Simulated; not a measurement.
# C3N4: lattice vibrations and screening, part 2 of 4

Aim: for C3N4, relax the cell, relax to small forces and stress, get the zone-centre modes and read the electric field gradients at the nuclei.

DFT LDA, scalar-relativistic, plane waves, PAW. Earlier steps stand in the parts before.

## 4. Relaxing cell and atoms

File input.yaml:

```yaml
crystal:
  lattice:
    - [2.3628497674, 1.3641919493, 3.0942350488]
    - [-2.3628497674, 1.3641919493, 3.0942350488]
    - [0.0, -2.7283838985, 3.0942350488]
  atoms:
    - { symbol: C, position: [0.4906985309, 0.4906985309, 0.018184615] }
    - { symbol: C, position: [0.4906985309, 0.018184615, 0.4906985309] }
    - { symbol: C, position: [0.018184615, 0.4906985309, 0.4906985309] }
    - { symbol: "N", position: [0.6598491069, 0.1698998921, 0.1698998921] }
    - { symbol: "N", position: [0.1698998921, 0.1698998921, 0.6598491069] }
    - { symbol: "N", position: [0.6657684321, 0.6657684321, 0.6657684321] }
    - { symbol: "N", position: [0.1698998921, 0.6598491069, 0.1698998921] }
basis:
  ecutwfc: 420
kpoints:
  mp_grid: { grid: [6, 6, 6] }
hamiltonian:
  xc: lda
scf:
  occupations: { method: gaussian, width: 0.02 }
output:
  forces: true
  stress: true
  eigenvalues: true
  write_density: true
  write_potential: true
  elf: true
  volumetric_format: npy
relax:
  adjacent_minimum: "off"
  f_tol: 0.005
  max_steps: 80
  cell: { stress_tol: 0.05 }
```

The run is started by

```bash
dft run input.yaml --threads 2 --pin off --max-ram 6144MiB --backend cpu --events-out ev --progress --plain --runs-dir out
```

Output:

```text
Warning: RAYON_NUM_THREADS=2 ignored (pool sized by the plan → 2); use --threads N
Engine: dft, aarch64-unknown-linux-gnu
Pseudopotentials: kind: paw
Pseudopotential: C, paw, valence charge 4, recommended cutoff 420 eV (normal), C.paw
Pseudopotential: N, paw, valence charge 5, recommended cutoff 420 eV (normal), N.paw
Functional definition: SPW92
  exchange = slater_x
  correlation = pw_c
Crystal: 7 atoms, lattice volume = 59.843 Å³
Basis set: ecut = 420 eV, 1175 PW (Γ)
Bands: 23, of which v1, the nominal top of the filled ones, is band 16 counted from 1 (15 counted from 0)
Symmetry: 6 space group operations
Space group: R3m (ITA 160), of the structure as read, at distance tolerance 3.9e-5 Å
k-points: 32 of 216 (time reversal used)
Non-local potential: C, projectors of the file, l = 0: 2, l = 1: 2, l = 2: 1
Non-local potential: N, projectors of the file, l = 0: 2, l = 1: 2, l = 2: 1
PAW form: soft (Blöchl's): semilocal exchange-correlation on the pseudo side does not see the compensation charge
PAW frozen core: C, regenerated for the run's functional, and the local potential with it (the file was generated under x = pbe(κ = 0.804, μ = 0.2195149727645171), c = pbe(β = 0.06672455060314922))
PAW frozen core: N, regenerated for the run's functional, and the local potential with it (the file was generated under x = pbe(κ = 0.804, μ = 0.2195149727645171), c = pbe(β = 0.06672455060314922))
PAW one-centre angular grid: C, 110 points (default); XC on 64 Gauss nodes
PAW one-centre angular grid: N, 110 points (default); XC on 64 Gauss nodes
Initial density: superposition of atomic densities (neutral atoms: chi_scale 0, normalization atom), corrected by the library's trained network
Initial wavefunctions: pseudopotential atomic-orbital guess
Functional: x = slater, c = lda
SCF iter   1: F=—  HF=-2222.732024 eV  |F-HF|=—  |Δ(HF+E_count)|=         —  Δρ=1.74e-2  dr2=1.39e-1  ethr=1.77e-3  ⟨swp⟩=6.4  Hψ=3461  notcnv=0
preconditioner: auto → none  [insulator: Δε(μ)=1.159 eV  Ē_g=16.280 eV  σ=0.020 eV  W_gap=1.00  n_scr=14 (ndim 8)  ℏωp=27.2 eV  f_vac=0.014  D(μ)=0.00/eV (n_scr^D=0)  ε∞_Penn≈3.8]
SCF iter   2: F=—  HF=-2222.700046 eV  |F-HF|=—  |Δ(HF+E_count)|=   3.20e-2  Δρ=1.23e-2  dr2=5.59e-2  ethr=4.35e-4  ⟨swp⟩=2.3  Hψ=1430  notcnv=0  defer=63
SCF iter   3: F=—  HF=-2222.687691 eV  |F-HF|=—  |Δ(HF+E_count)|=   1.24e-2  Δρ=4.74e-3  dr2=7.62e-3  ethr=1.75e-4  ⟨swp⟩=2.2  Hψ=1257  notcnv=0  defer=63
SCF iter   4: F=—  HF=-2222.685533 eV  |F-HF|=—  |Δ(HF+E_count)|=   2.16e-3  Δρ=1.73e-3  dr2=8.97e-4  ethr=2.38e-5  ⟨swp⟩=2.8  Hψ=1134  notcnv=0  defer=63
SCF iter   5: F=—  HF=-2222.685269 eV  |F-HF|=—  |Δ(HF+E_count)|=   2.64e-4  Δρ=2.91e-4  dr2=1.74e-5  ethr=2.80e-6  ⟨swp⟩=2.9  Hψ=1241  notcnv=0  defer=63
SCF iter   6: F=—  HF=-2222.685262 eV  |F-HF|=—  |Δ(HF+E_count)|=   6.51e-6  Δρ=3.61e-5  dr2=2.37e-7  ethr=5.43e-8  ⟨swp⟩=2.2  Hψ=1077  notcnv=0  defer=63
SCF iter   7: F=-2222.685262 eV  HF=-2222.685262 eV  |F-HF|=2.79e-10  |Δ(HF+E_count)|=   1.76e-8  Δρ=3.62e-6  dr2=2.53e-9  ethr=3.13e-10  ⟨swp⟩=14.5  Hψ=5458  notcnv=0
SCF 1 converged in 7 iterations: F = -2222.685262 eV  dr2 = 2.53e-9
relax step   1: F+E_penalty+E_count = -2222.68526222 eV  Δ(F+E_penalty+E_count) = +0.000e0 eV  max|allowed force component| = 3.856e-2 eV/Å  Δτ_max = 0.0000 Å  P = -0.134 GPa  Ω = 59.843 Å³  (7 SCF iters, dr2 threshold 1.00e-7 eV, accepted)
Crystal: 7 atoms, lattice volume = 59.226 Å³
Basis set: ecut = 420 eV, 1163 PW (Γ)
Initial density: handed on by an earlier stage of this run
Initial wavefunctions: those handed on with the density
iter 1 solved again at ethr=3.81e-6 eV; its pass at ethr=3.10e-3 eV (dr2=1.22e-3 eV) is discarded
SCF iter   1: F=—  HF=-2222.690559 eV  |F-HF|=—  |Δ(HF+E_count)|=         —  Δρ=1.48e-3  dr2=1.30e-3  ethr=3.81e-6  ⟨swp⟩=2.2  Hψ=5107  notcnv=0
preconditioner: auto → none  [insulator: Δε(μ)=1.039 eV  Ē_g=16.287 eV  σ=0.020 eV  W_gap=1.00  n_scr=14 (ndim 8)  ℏωp=27.3 eV  f_vac=0.003  D(μ)=0.00/eV (n_scr^D=0)  ε∞_Penn≈3.8]
SCF iter   2: F=—  HF=-2222.690148 eV  |F-HF|=—  |Δ(HF+E_count)|=   4.11e-4  Δρ=5.55e-4  dr2=1.28e-4  ethr=3.81e-6  ⟨swp⟩=2.8  Hψ=1233  notcnv=0
SCF iter   3: F=—  HF=-2222.690122 eV  |F-HF|=—  |Δ(HF+E_count)|=   2.60e-5  Δρ=1.31e-4  dr2=3.37e-6  ethr=3.98e-7  ⟨swp⟩=2.8  Hψ=1325  notcnv=0
iter 4 did not close the SCF: its close was put off for the readings that it lacked (scf_convergence_deferred on its scf_iter line)
SCF iter   4: F=-2222.690123 eV  HF=-2222.690123 eV  |F-HF|=7.87e-9  |Δ(HF+E_count)|=   5.35e-7  Δρ=1.82e-5  dr2=6.34e-8  ethr=1.05e-8  ⟨swp⟩=1.2  Hψ=816  notcnv=0
iter 5 did not close the SCF: its close was put off for the readings that it lacked (scf_convergence_deferred on its scf_iter line)
SCF iter   5: F=-2222.690123 eV  HF=-2222.690123 eV  |F-HF|=2.52e-9  |Δ(HF+E_count)|=   1.55e-8  Δρ=2.80e-6  dr2=3.72e-9  ethr=1.98e-10  ⟨swp⟩=2.2  Hψ=1120  notcnv=0
SCF iter   6: F=-2222.690123 eV  HF=-2222.690123 eV  |F-HF|=1.27e-11  |Δ(HF+E_count)|=  8.21e-10  Δρ=7.50e-7  dr2=1.06e-10  ethr=1.16e-11  ⟨swp⟩=5.8  Hψ=4149  notcnv=0
SCF 2 converged in 6 iterations: F = -2222.690123 eV  dr2 = 1.06e-10
relax step   2: F+E_penalty+E_count = -2222.69012263 eV  Δ(F+E_penalty+E_count) = -4.860e-3 eV  max|allowed force component| = 1.924e-2 eV/Å  Δτ_max = 0.0025 Å  P = +0.055 GPa  Ω = 59.226 Å³  energy of the carried Pulay correction = +4.133e-3 eV  (6 SCF iters, dr2 threshold 4.79e-7 eV, accepted)
Crystal: 7 atoms, lattice volume = 59.361 Å³
iter 1 solved again at ethr=3.05e-7 eV; its pass at ethr=3.10e-3 eV (dr2=9.75e-5 eV) is discarded
SCF iter   1: F=—  HF=-2222.689305 eV  |F-HF|=—  |Δ(HF+E_count)|=         —  Δρ=3.28e-4  dr2=6.53e-5  ethr=3.05e-7  ⟨swp⟩=2.3  Hψ=4453  notcnv=0
preconditioner: auto → none  [insulator: Δε(μ)=1.024 eV  Ē_g=16.272 eV  σ=0.020 eV  W_gap=1.00  n_scr=14 (ndim 8)  ℏωp=27.3 eV  f_vac=0.004  D(μ)=0.00/eV (n_scr^D=0)  ε∞_Penn≈3.8]
SCF iter   2: F=—  HF=-2222.689284 eV  |F-HF|=—  |Δ(HF+E_count)|=   2.09e-5  Δρ=1.21e-4  dr2=6.35e-6  ethr=2.04e-7  ⟨swp⟩=2.6  Hψ=1217  notcnv=0
SCF iter   3: F=—  HF=-2222.689281 eV  |F-HF|=—  |Δ(HF+E_count)|=   2.96e-6  Δρ=2.89e-5  dr2=1.67e-7  ethr=1.98e-8  ⟨swp⟩=2.7  Hψ=1302  notcnv=0
iter 4 did not close the SCF: its close was put off for the readings that it lacked (scf_convergence_deferred on its scf_iter line)
SCF iter   4: F=-2222.689281 eV  HF=-2222.689281 eV  |F-HF|=6.93e-10  |Δ(HF+E_count)|=   2.41e-8  Δρ=4.22e-6  dr2=3.43e-9  ethr=5.23e-10  ⟨swp⟩=1.4  Hψ=859  notcnv=0
iter 5 did not close the SCF: its close was put off for the readings that it lacked (scf_convergence_deferred on its scf_iter line)
SCF iter   5: F=-2222.689281 eV  HF=-2222.689281 eV  |F-HF|=6.23e-11  |Δ(HF+E_count)|=  8.43e-10  Δρ=5.58e-7  dr2=1.07e-10  ethr=1.07e-11  ⟨swp⟩=2.2  Hψ=1065  notcnv=0
SCF iter   6: F=-2222.689281 eV  HF=-2222.689281 eV  |F-HF|=9.09e-13  |Δ(HF+E_count)|=  1.91e-11  Δρ=1.37e-7  dr2=3.93e-12  ethr=1.00e-12  ⟨swp⟩=4.4  Hψ=3545  notcnv=0
SCF 3 converged in 6 iterations: F = -2222.689281 eV  dr2 = 3.93e-12
relax step   3: F+E_penalty+E_count = -2222.68928073 eV  Δ(F+E_penalty+E_count) = +8.419e-4 eV  max|allowed force component| = 1.122e-2 eV/Å  Δτ_max = 0.0005 Å  P = -0.004 GPa  Ω = 59.361 Å³  energy of the carried Pulay correction = +3.228e-3 eV  (6 SCF iters, accepted)
[... 15 lines left out ...]
relax step   4: F+E_penalty+E_count = -2222.68925919 eV  Δ(F+E_penalty+E_count) = +2.154e-5 eV  max|allowed force component| = 5.329e-3 eV/Å  Δτ_max = 0.0002 Å  P = -0.008 GPa  Ω = 59.364 Å³  energy of the carried Pulay correction = +3.204e-3 eV  (7 SCF iters, accepted)
[... 15 lines left out ...]
relax step   5: F+E_penalty+E_count = -2222.68928532 eV  Δ(F+E_penalty+E_count) = -2.614e-5 eV  max|allowed force component| = 1.345e-4 eV/Å  Δτ_max = 0.0001 Å  P = +0.002 GPa  Ω = 59.360 Å³  energy of the carried Pulay correction = +3.230e-3 eV  (7 SCF iters, accepted)
[... 12 lines left out ...]
relax step   6: F+E_penalty+E_count = -2222.68551477 eV  Δ(F+E_penalty+E_count) = +3.771e-3 eV  max|allowed force component| = 8.528e-5 eV/Å  Δτ_max = 0.0000 Å  P = -0.079 GPa  Ω = 59.360 Å³  stress off target by 1.21e-1 GPa  SCF on the basis re-selected at this cell (its energy is not comparable with the rows above)  (6 SCF iters)
[... 14 lines left out ...]
relax step   7: F+E_penalty+E_count = -2222.68556399 eV  Δ(F+E_penalty+E_count) = -4.922e-5 eV  max|allowed force component| = 9.989e-4 eV/Å  Δτ_max = 0.0001 Å  P = -0.003 GPa  Ω = 59.352 Å³  energy of the carried Pulay correction = +4.374e-5 eV  (6 SCF iters, accepted)
iter 1 solved again at ethr=6.42e-8 eV; its pass at ethr=3.10e-3 eV (dr2=2.05e-5 eV) is discarded
SCF iter   1: F=—  HF=-2222.685521 eV  |F-HF|=—  |Δ(HF+E_count)|=         —  Δρ=1.90e-6  dr2=3.05e-10  ethr=6.42e-8  ⟨swp⟩=3.2  Hψ=5824  notcnv=0
eigensolver tolerance schedule: the retry pair's looser diagonalisation over-reported the residual by 67345.84 of it (diagonalisation noise at an unbounded share of the residual, at the tolerance the schedule requests for it); recorded, not acted on — ethr = c·dr2/N_el stays at c = 1.0e-1
SCF iter   2: F=—  HF=-2222.685521 eV  |F-HF|=—  |Δ(HF+E_count)|=   2.50e-7  Δρ=9.14e-7  dr2=7.64e-11  ethr=1.00e-12  ⟨swp⟩=4.2  Hψ=1931  notcnv=0
iter 3 did not close the SCF: its close was put off for the readings that it lacked (scf_convergence_deferred on its scf_iter line)
SCF iter   3: F=-2222.685521 eV  HF=-2222.685521 eV  |F-HF|=2.27e-11  |Δ(HF+E_count)|=  6.78e-11  Δρ=4.14e-7  dr2=1.05e-11  ethr=1.00e-12  ⟨swp⟩=1.0  Hψ=736  notcnv=0
iter 4 did not close the SCF: its close was put off for the readings that it lacked (scf_convergence_deferred on its scf_iter line)
SCF iter   4: F=-2222.685521 eV  HF=-2222.685521 eV  |F-HF|=9.09e-13  |Δ(HF+E_count)|=  2.05e-11  Δρ=1.13e-7  dr2=1.05e-12  ethr=1.00e-12  ⟨swp⟩=1.0  Hψ=736  notcnv=0
iter 5 did not close the SCF: its close was put off for the readings that it lacked (scf_convergence_deferred on its scf_iter line)
SCF iter   5: F=-2222.685521 eV  HF=-2222.685521 eV  |F-HF|=4.55e-13  |Δ(HF+E_count)|=  1.82e-12  Δρ=2.65e-8  dr2=1.47e-13  ethr=1.00e-12  ⟨swp⟩=1.0  Hψ=736  notcnv=0
iter 6 did not close the SCF: its close was put off for the readings that it lacked (scf_convergence_deferred on its scf_iter line)
SCF iter   6: F=-2222.685521 eV  HF=-2222.685521 eV  |F-HF|=9.09e-13  |Δ(HF+E_count)|=    0.00e0  Δρ=1.08e-8  dr2=3.00e-14  ethr=1.00e-12  ⟨swp⟩=1.0  Hψ=736  notcnv=0
SCF iter   7: F=-2222.685521 eV  HF=-2222.685521 eV  |F-HF|=4.55e-13  |Δ(HF+E_count)|=  4.55e-13  Δρ=3.97e-9  dr2=3.94e-15  ethr=1.00e-12  ⟨swp⟩=3.0  Hψ=2423  notcnv=0
SCF 8 converged in 7 iterations: F = -2222.685521 eV  dr2 = 3.94e-15
relax step   8: F+E_penalty+E_count = -2222.68552128 eV  Δ(F+E_penalty+E_count) = +4.271e-5 eV  max|allowed force component| = 9.973e-4 eV/Å  Δτ_max = 0.0000 Å  P = -0.003 GPa  Ω = 59.352 Å³  stress off target by 4.63e-3 GPa  SCF on the basis re-selected at this cell (its energy is not comparable with the rows above)  (7 SCF iters)
basis re-selected at this cell: Δ(F+E_penalty+E_count) = +4.271e-5 eV, ΔP = -0.000 GPa vs the last step (what re-selecting the basis moved, of the pressure what is left beyond the Pulay correction that the steps carried, after the strain that the cell walked since its last selection, with what the two solves' SCF thresholds leave and, on support functions, any second-order correction that the steps lacked; it is no measure of the basis error at this ecutwfc). This SCF's stress stands 4.63e-3 GPa from its target on what of the cell is left free (relax.cell.stress_tol is 5.00e-2 GPa) and its largest allowed force component is 9.97e-4 eV/Å (relax.f_tol is 5.00e-3 eV/Å): within both
SCF converged after 7 iterations
Free energy (F): -2222.685521 eV
Harris-Foulkes:  -2222.685521 eV  (|F-HF|=4.55e-13)
Internal energy: -2222.685521 eV  (E = F + TS)
E sigma→0 (E₀):  -2222.685521 eV
Fermi energy:    7.345613 eV
--- Per-component energies (eV) ---
  E_band       = -100.870315
  E_kinetic    = 800.810621
  E_local      = -1509.191734  (includes V_loc(G=0)·N_el)
  E_nonlocal   = 275.204350
  E_hartree    = 456.779557
  E_xc         = -375.890269
  E_vxc        = -475.373602  (∫ρ·V_xc dr)
  E_paw        = -750.295146  (= ΣΔE_a)
  E_vpaw       = -105.879486  (= ΣTr[D̂ρ^β])
  E_aug_tail   = 0.000420  (compensation charges beyond the density's cutoff)
  E_ewald      = -1120.611995
  E_core_change = 0.508674  (= ΣΔE_core)
  E_smearing   = -0.000000  (= −TS)
  E_closure    = 0.000000  (closes the sum)
  Σ components = -2222.685521   (vs F -2222.685521, Δ=0.00e0)
--- Forces (eV/Å), atoms counted from 1 ---
  atom   1  C      0.00000000    -0.00005097     0.00010716
  atom   2  C     -0.00004414     0.00002549     0.00010716
  atom   3  C      0.00004414     0.00002549     0.00010716
  atom   4  N      0.00086370     0.00049866    -0.00001700
  atom   5  N      0.00000000    -0.00099732    -0.00001700
  atom   6  N      0.00000000    -0.00000000    -0.00027051
  atom   7  N     -0.00086370     0.00049866    -0.00001700
  max |Σ_I F_I| component: 4.24e-8 eV/Å
--- Stress (GPa, compression-positive) ---
       -0.004629      -0.000000       0.000000
       -0.000000      -0.004629       0.000000
       -0.000000       0.000000       0.000602
  P = ⅓ Tr σ = -0.0029 GPa (-0.029 kbar)
--- Band table (eV; the first three rows and the last of 32) ---
  k-point 0: bands = ["-16.0863", "-11.5895", "-11.1089", "-11.1089", "-7.8362", "-7.8362", "-2.4361", "-0.8153", "-0.2502", "-0.2141", "-0.2141", "2.4831", "2.4831", "3.5959", "6.8327", "6.8327", "7.8585", "7.8585", "11.3108", "13.1089", "13.5694", "13.6239", "13.6239"]
  k-point 1: bands = ["-15.9374", "-12.3481", "-11.2012", "-10.8158", "-7.5311", "-7.2331", "-2.6575", "-0.9082", "-0.7549", "-0.3725", "0.2418", "1.8280", "2.3129", "3.9247", "6.2827", "6.7295", "8.2358", "8.3650", "11.6600", "13.3086", "13.6493", "14.2121", "14.2537"]
  k-point 2: bands = ["-15.5285", "-13.3773", "-11.3606", "-10.7177", "-6.8290", "-5.8243", "-3.2920", "-2.3386", "-0.5822", "-0.5770", "0.8601", "1.3655", "2.0172", "4.0964", "4.9120", "6.4969", "9.0092", "9.5856", "12.5690", "13.4844", "13.8893", "15.5884", "15.8512"]
  k-point 31: bands = ["-15.7539", "-11.7012", "-11.2320", "-11.2320", "-7.9470", "-7.9470", "-3.0365", "-2.3662", "-0.2789", "-0.1809", "-0.1809", "3.3576", "3.3576", "4.2836", "6.7819", "6.7819", "8.5393", "8.5393", "13.4586", "13.9039", "13.9039", "14.1385", "17.1788"]
--- Relaxed structure (6 steps of the walk, 6 accepted, 2 SCFs on fresh bases) ---
  F+E_penalty+E_count = -2222.68552128 eV   max|allowed force component| = 9.973e-4 eV/Å   (the final SCF, on the basis selected at the relaxed cell)
  cell:  # Å, volume = 59.3521 Å³
    - [2.362515771094154, 1.3639991164224805, 3.0697020329815405]
    - [-2.362515771094154, 1.3639991164224805, 3.0697020329815405]
    - [-5.177658637643841e-35, -2.7279982327953576, 3.0697020330035816]
  atoms:
    - { symbol: C, position: [0.49073649936218866, 0.49073649936218866, 0.018026763330444062] }
    - { symbol: C, position: [0.49073649936218866, 0.01802676333044423, 0.49073649936218866] }
    - { symbol: C, position: [0.01802676333044423, 0.49073649936218866, 0.49073649936218866] }
    - { symbol: N, position: [0.6600128920961984, 0.17003441049892953, 0.17003441049892953] }
    - { symbol: N, position: [0.1700344104989296, 0.1700344104989296, 0.6600128920961983] }
    - { symbol: N, position: [0.665417524851121, 0.665417524851121, 0.6654175248511212] }
    - { symbol: N, position: [0.17003441049892953, 0.6600128920961984, 0.17003441049892953] }
```

Run time: 24 s. Hardware: 2 threads of Arm Neoverse V1, shared host; peak memory 0.35 GiB.

Relaxation path:

```
step  energy from step 1 (eV/cell)  largest force component (eV/Å)  pressure (GPa)  volume (Å³)
   1                        0.0000                          0.0386           -0.13        59.84
   2                       -0.0049                          0.0192            0.06        59.23
   3                       -0.0040                          0.0112            0.00        59.36
   4                       -0.0040                          0.0053           -0.01        59.36
   5                       -0.0040                          0.0001            0.00        59.36
   6                       -0.0003                          0.0001           -0.08        59.36
   7                       -0.0003                          0.0010            0.00        59.35
   8                       -0.0003                          0.0010            0.00        59.35
```

Step 1 is the start. Steps 6, 8 each repeat the geometry before them on a plane-wave basis chosen anew, so the energy can jump there without any move.

Lengths and angles in the start's conventional setting:

|  | before | after | change |
| --- | --- | --- | --- |
| a (Å) | 4.726 | 4.725 | 0.0 % |
| b (Å) | 4.726 | 4.725 | 0.0 % |
| c (Å) | 9.283 | 9.209 | -0.8 % |
| volume (Å³/atom) | 8.55 | 8.48 | -0.8 % |
| shortest distance (Å) | 1.314 | 1.314 | 0.0 % |
| space group (0.01 Å) | R3m | R3m | same |

Forces and stress were held to the start's 6 operations: a distortion of lower symmetry was not tested.

The maps below are laid out on this run's own conventional cell (a, b, c = 4.725, 4.725, 9.209 Å).

Density in a lattice plane of the grid's cell (edges 4.73 and 4.73 Å, at 0.000 of the third edge), which holds C and N.

Ten even steps from ' ' (0.13 e/Å³) to '@' (4.32 e/Å³):
```
    ..::==++++====++======++++==++++++--::      
  ..--**%%%%##**++++==--==++**####%%%%==::      
..::**@@@@%%%%**==--::----++##%%%%@@%%==..      
..==##%%%%%%**--::....::--++%%%%%%%%++::        
::==##%%%%++--..      ..--++%%%%##==::          
::==****++--..        ..--++****==::          ..
::==++==--..        ..::--++++==::..          ..
--==++--::..      ..::--==++==::..          ..::
======--::........::--======--::....    ....::--
--======----------======------::::::::::::::----
====++++******++++++==----================------
--==**##%%%%%%**++==--------++**######++==------
::==**%%%%%%##++--::....::==**%%%%%%##==--::..::
::==##@@@@##++::..    ..::==**%%%%##==::..    ..
::==##@@##==::..        ::==**%%**==::        ..
..--====--..          ..::==++++--::            
........              ..::--==--::..            
                    ..::--==--::..              
                ....::--------::....            
        ....::::::----==--==----::::::....      
```
Columns run along the first of these edges and rows up along the second, over one cell in 24 and 20 even steps from the bottom left corner. Atoms in the plane (fractional): C at (0.49, 0.98), C at (0.49, 0.51), C at (0.02, 0.51), N at (0.66, 0.83), N at (0.17, 0.34), N at (0.67, 0.33), N at (0.17, 0.83).

ELF in the same plane.

Ten even steps from ' ' (0.00) to '@' (0.94):
```
..==%%@@@@%%##%%@@%%==  ..++@@%%####%%@@@@%%--  
==@@@@@@##==++%%@@%%==--**@@@@##==++%%@@@@##::  
%%@@@@**....++%%%%##++**%%%%**::  ==%%@@@@==..::
%%@@##::  --**##**====**####==  ..**%%@@**....++
%%##**==++####++::..::++####++==**##%%**::  ::**
##%%%%%%%%##==::    ::++##%%%%%%%%##++::    ::++
##@@@@@@##++::    ..--**%%@@@@%%**==..      ::++
********++==::..::--==++********==::..  ..::--++
....::++**++====++**++::....--++++==----==++++--
    ==%%%%######%%%%==    ..**%%##******##%%**..
..++@@@@%%****%%@@%%++..::##@@@@##****%%@@@@**::
**%%@@##--::++%%@@%%++==##@@@@##==::++%%@@%%**==
##%%##--  ..++%%%%**==++%%%%##--  ..++%%%%**==++
####**==--++####++--::==****==....--**##++----++
%%%%%%%%%%%%%%++::....--******++******--....::++
%%@@@@@@@@%%++::    ..==**%%@@@@%%**--..    ::**
%%@@@@%%**==..      ::++%%@@@@@@##--..      ..==
==++++--::........::--++######**==::..........::
........--++++++====++--::::==++++==++++++--..  
    ::**%%%%%%######++..  ..++######%%%%%%**::  
```
Columns run along the first of these edges and rows up along the second, over one cell in 24 and 20 even steps from the bottom left corner. Atoms in the plane (fractional): C at (0.49, 0.98), C at (0.49, 0.51), C at (0.02, 0.51), N at (0.66, 0.83), N at (0.17, 0.34), N at (0.67, 0.33), N at (0.17, 0.83).

Both are smooth fields of the valence electrons: close to the nuclei they are not physical.

Maxima of ELF outside the ion cores: 0.94 beside N, off the lines to its neighbours, 0.7 Å from N; 0.92 on the N–C line, 0.7 Å from N; 0.90 on the C–N line, 0.6 Å from C.

(Continued in part 3 of 4.)
